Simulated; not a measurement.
**The gallium atom (doublet): from Hartree-Fock to the top rungs, def2-TZVPD**

Aim: climb from Hartree-Fock through coupled cluster and multireference methods for the gallium atom (doublet) at one geometry and basis, and see what each rung misses.

Method: def2-TZVPD, core rule «outside noble gas», up to 14 orbitals frozen; program: unnamed code, Gaussian basis.

Plan: UHF; CCSD(T) on ROHF; CCSD(T) on UHF; BCCD(T) on ROHF; CISD; CCSDT on ROHF; CCSDT on UHF; CASSCF and MRCISD+Q, 3 electrons in 4 orbitals; CASSCF and MRCISD+Q(relaxed), 3 electrons in 4 orbitals; CASSCF and NEVPT4(SD), 3 electrons in 4 orbitals; CASSCF and NEVPT2, 3 electrons in 4 orbitals.

### 1 The atom

A free atom, in its lowest state of this spin that the program finds. No spin-orbit coupling is included. The filled d shell of Ga may be among the frozen orbitals whatever the setting's name suggests; the logs give the count.

1 atom, charge 0, spin multiplicity 2.

In the tables R marks a restricted open-shell determinant and U an unrestricted one; 'valence' is the active space of 3 electrons in 4 orbitals; energies count from the table's Hartree-Fock row.

### 2 UHF

in.yaml reads:

```yaml
crystal:
  periodic: [false, false, false]
  atoms:
    - {symbol: Ga, position_ang: [0.000000, 0.000000, 0.000000]}
basis:
  gaussian: {orbitals: def2-TZVPD}
magnetization: {spin_polarized: true, initial_magnetization: 1}
hamiltonian: {xc: hf}
output: {orbitals: {seedname: orbitals}}
```

Started as:

```sh
$ dft run in.yaml --threads 1 --pin off --events-out ev --progress --plain --max-ram 2393MiB
```

The log of the run:

```text
Functional definition: HF
  name "HF"
  cite "Fock, Z. Phys. 61, 126 (1930) doi:10.1007/BF01340294"
  parent pbe
  exchange = exact_x
  correlation = 0
339 factors; integrals over basis functions are off by at most 1.4e-4 eV
mean field evaluation 1: about -52333.4073 eV, gradient 3.0e0 eV
mean field evaluation 2: about -52333.4073 eV, gradient 3.0e0 eV
mean field evaluation 4: about -52333.5839 eV, gradient 2.8e-1 eV
mean field evaluation 8: about -52333.5842 eV, gradient 1.7e-5 eV
mean field evaluation 16: about -52333.5842 eV, gradient 1.6e-2 eV
mean field evaluation 32: about -52333.5838 eV, gradient 2.8e-1 eV
mean field -52333.58422510 eV, -1923.2237472950 hartree, gradient 3.4e-5 eV, S^2 0.763378; 0 other end points of the search recorded, 0 dependent functions left out
reference -52333.58422510 eV, -1923.2237472950 hartree; 16, 15 occupied and 38, 39 virtual orbitals, 339 factors
Total energy: -52333.58422510 eV, -1923.2237472950 hartree
```

Run time: 0.33 s. Hardware: 1 thread of AMD EPYC 9R14, shared host.

From the report: ⟨S²⟩ of the determinant 0.763 (pure doublet: 0.75).

### 3 CCSD(T) on ROHF

in.yaml reads:

```yaml
crystal:
  periodic: [false, false, false]
  atoms:
    - {symbol: Ga, position_ang: [0.000000, 0.000000, 0.000000]}
basis:
  gaussian: {orbitals: def2-TZVPD}
magnetization: {spin_polarized: false, initial_magnetization: 1}
correlation: {method: ccsd_t, electrons: outside_noble_gas}
```

Launched as before.

The log of the run (excerpt; [...] marks lines left out):

```text
Functional definition: HF
  name "HF"
  cite "Fock, Z. Phys. 61, 126 (1930) doi:10.1007/BF01340294"
  parent pbe
[...]
339 factors; integrals over basis functions are off by at most 1.4e-4 eV
[...]
mean field -52333.49590016 eV, -1923.2205014134 hartree, gradient 7.4e-7 eV, S^2 0.750000; 5 other end points of the search recorded, 0 dependent functions left out
[...]
determinant -52333.49590016 eV, -1923.2205014134 hartree, with singles and doubles -52334.90073225 eV, -1923.2721280402 hartree
determinant -52330.45072875 eV, -1923.1085934282 hartree, with singles and doubles -52331.68386277 eV, -1923.1539102674 hartree
14 core orbitals not correlated: weight in the atoms' cores, before any rotation towards them, 1.000 or more for the frozen orbitals, at most 0.000 for the correlated occupied ones
reference -52333.49590016 eV, -1923.2205014134 hartree; 2, 1 occupied and 38, 39 virtual orbitals, 339 factors
second order -0.96299652 eV of doubles, -0.04923376 eV of singles
cycle   1  -1.35504177 eV  change   -4.5e-2 eV  update   1.4e-2
[...]
cycle   7  -1.35902010 eV  change   -8.3e-7 eV  update   2.5e-6
perturbative correction -0.02661078 eV, -0.0009779282 hartree
Total energy: -52334.88153105 eV, -1923.2714224093 hartree
```

Wall time 0.96 s (1 thread of AMD EPYC 9R14, shared host).

From the report: correlation -1.3856 eV; T1 0.024; largest double amplitude 0.09.

### 4 CCSD(T) on UHF

in.yaml reads:

```yaml
crystal:
  periodic: [false, false, false]
  atoms:
    - {symbol: Ga, position_ang: [0.000000, 0.000000, 0.000000]}
basis:
  gaussian: {orbitals: def2-TZVPD}
magnetization: {spin_polarized: true, initial_magnetization: 1}
correlation: {method: ccsd_t, electrons: outside_noble_gas}
```

The command is unchanged.

The log of the run (excerpt; [...] marks lines left out):

```text
Functional definition: HF
  name "HF"
  cite "Fock, Z. Phys. 61, 126 (1930) doi:10.1007/BF01340294"
  parent pbe
[...]
339 factors; integrals over basis functions are off by at most 1.4e-4 eV
[...]
mean field -52333.58422510 eV, -1923.2237472950 hartree, gradient 6.0e-7 eV, S^2 0.763378; 5 other end points of the search recorded, 0 dependent functions left out
determinant -52333.58422510 eV, -1923.2237472950 hartree, with singles and doubles -52334.90989754 eV, -1923.2724648585 hartree
determinant -52330.45206243 eV, -1923.1086424401 hartree, with singles and doubles -52331.68539291 eV, -1923.1539664991 hartree
14 core orbitals not correlated: weight in the atoms' cores, before any rotation towards them, 1.000 or more for the frozen orbitals, at most 0.000 for the correlated occupied ones
reference -52333.58422510 eV, -1923.2237472950 hartree; 2, 1 occupied and 38, 39 virtual orbitals, 339 factors
second order -0.92267323 eV of doubles, -0.00000000 eV of singles
cycle   1  -1.27307166 eV  change   -6.2e-2 eV  update   1.7e-2
[...]
cycle   7  -1.27785404 eV  change   -1.1e-6 eV  update   3.4e-6
perturbative correction -0.02354033 eV, -0.0008650911 hartree
Total energy: -52334.88561946 eV, -1923.2715726557 hartree
```

It took 0.9 s on 1 thread of AMD EPYC 9R14, shared host.

From the report: ⟨S²⟩ of the determinant 0.763 (pure doublet: 0.75); correlation -1.3014 eV; T1 0.014; largest double amplitude 0.09.

### 5 BCCD(T) on ROHF

in.yaml reads:

```yaml
crystal:
  periodic: [false, false, false]
  atoms:
    - {symbol: Ga, position_ang: [0.000000, 0.000000, 0.000000]}
basis:
  gaussian: {orbitals: def2-TZVPD}
magnetization: {spin_polarized: false, initial_magnetization: 1}
correlation: {method: bccd_t, electrons: outside_noble_gas}
```

Launched as before.

The log of the run (excerpt; [...] marks lines left out):

```text
Functional definition: HF
  name "HF"
  cite "Fock, Z. Phys. 61, 126 (1930) doi:10.1007/BF01340294"
  parent pbe
[...]
339 factors; integrals over basis functions are off by at most 1.4e-4 eV
[...]
mean field -52333.49590016 eV, -1923.2205014134 hartree, gradient 7.4e-7 eV, S^2 0.750000; 5 other end points of the search recorded, 0 dependent functions left out
[...]
determinant -52333.49590016 eV, -1923.2205014134 hartree, with singles and doubles -52334.90073225 eV, -1923.2721280402 hartree
determinant -52330.45072875 eV, -1923.1085934282 hartree, with singles and doubles -52331.68386277 eV, -1923.1539102674 hartree
14 core orbitals not correlated: weight in the atoms' cores, before any rotation towards them, 1.000 or more for the frozen orbitals, at most 0.000 for the correlated occupied ones
reference -52333.49590016 eV, -1923.2205014134 hartree; 2, 1 occupied and 38, 39 virtual orbitals, 339 factors
second order -0.96299652 eV of doubles, -0.04923376 eV of singles
cycle   1  -1.35750430 eV  change   -4.8e-2 eV  update   1.4e-2
[...]
cycle   7  -1.36046367 eV  change   -1.4e-6 eV  update   2.7e-6
perturbative correction -0.02512575 eV, -0.0009233541 hartree
Total energy: -52334.88148957 eV, -1923.2714208851 hartree
```

Wall time 1.1 s (1 thread of AMD EPYC 9R14, shared host).

From the report: correlation -1.3856 eV; largest double amplitude 0.09.

### 6 CISD

in.yaml: that of step 5 with these lines changed.

```diff
@@ -7,2 +7,2 @@
 magnetization: {spin_polarized: false, initial_magnetization: 1}
-correlation: {method: bccd_t, electrons: outside_noble_gas}
+correlation: {active_space: {ras: {orbitals: [1, 1, 38], electrons: 3, max_holes: 2, max_particles: 2}, fixed_orbitals: true}}
```

Same command.

The log of the run:

```text
Functional definition: HF
  name "HF"
  cite "Fock, Z. Phys. 61, 126 (1930) doi:10.1007/BF01340294"
  parent pbe
  exchange = exact_x
  correlation = 0
339 factors; integrals over basis functions are off by at most 1.4e-4 eV
mean field evaluation 1: about -52333.3773 eV, gradient 2.3e0 eV
mean field evaluation 2: about -52333.3773 eV, gradient 2.3e0 eV
mean field evaluation 4: about -52333.4952 eV, gradient 6.5e-1 eV
mean field evaluation 8: about -52333.4959 eV, gradient 2.3e-3 eV
mean field evaluation 16: about -52333.4957 eV, gradient 1.7e-1 eV
mean field evaluation 32: about -52333.4960 eV, gradient 1.0e-1 eV
mean field -52333.49590016 eV, -1923.2205014134 hartree, gradient 7.4e-7 eV, S^2 0.750000; 3 other end points of the search recorded, 0 dependent functions left out
reference -52333.49590016 eV, -1923.2205014134 hartree; 16, 15 occupied and 38, 39 virtual orbitals, 339 factors
state -52334.85496704 eV, -1923.2704462000 hartree
Total energy: -52334.85496704 eV, -1923.2704462000 hartree
```

Wall time 0.57 s (1 thread of AMD EPYC 9R14, shared host).

From the report: 641 determinants.

### 7 CCSDT on ROHF

in.yaml reads:

```yaml
crystal:
  periodic: [false, false, false]
  atoms:
    - {symbol: Ga, position_ang: [0.000000, 0.000000, 0.000000]}
basis:
  gaussian: {orbitals: def2-TZVPD}
magnetization: {spin_polarized: false, initial_magnetization: 1}
correlation: {method: ccsdt, electrons: outside_noble_gas}
```

Same command.

The log of the run (excerpt; [...] marks lines left out):

```text
Functional definition: HF
  name "HF"
  cite "Fock, Z. Phys. 61, 126 (1930) doi:10.1007/BF01340294"
  parent pbe
[...]
490 factors; integrals over basis functions are off by at most 4.0e-8 eV
[...]
mean field -52333.49590055 eV, -1923.2205014275 hartree, gradient 3.5e-7 eV, S^2 0.750000; 6 other end points of the search recorded, 0 dependent functions left out
[...]
determinant -52333.49590055 eV, -1923.2205014275 hartree, with singles and doubles -52334.90073916 eV, -1923.2721282944 hartree
determinant -52330.45072820 eV, -1923.1085934080 hartree, with singles and doubles -52331.68386348 eV, -1923.1539102937 hartree
14 core orbitals not correlated: weight in the atoms' cores, before any rotation towards them, 1.000 or more for the frozen orbitals, at most 0.000 for the correlated occupied ones
reference -52333.49590055 eV, -1923.2205014275 hartree; 2, 1 occupied and 38, 39 virtual orbitals, 490 factors
second order -0.96300344 eV of doubles, -0.04923380 eV of singles
cycle   1  -1.23889446 eV  change   -2.3e-1 eV  update   5.4e-2
[...]
cycle  11  -1.39402954 eV  change   -5.6e-8 eV  update   5.7e-8
Total energy: -52334.88993009 eV, -1923.2717310683 hartree
```

It took 2.1 s on 1 thread of AMD EPYC 9R14, shared host.

From the report: correlation -1.3940 eV; T1 0.025; largest double amplitude 0.10.

(Continued in part 2 of 2.)
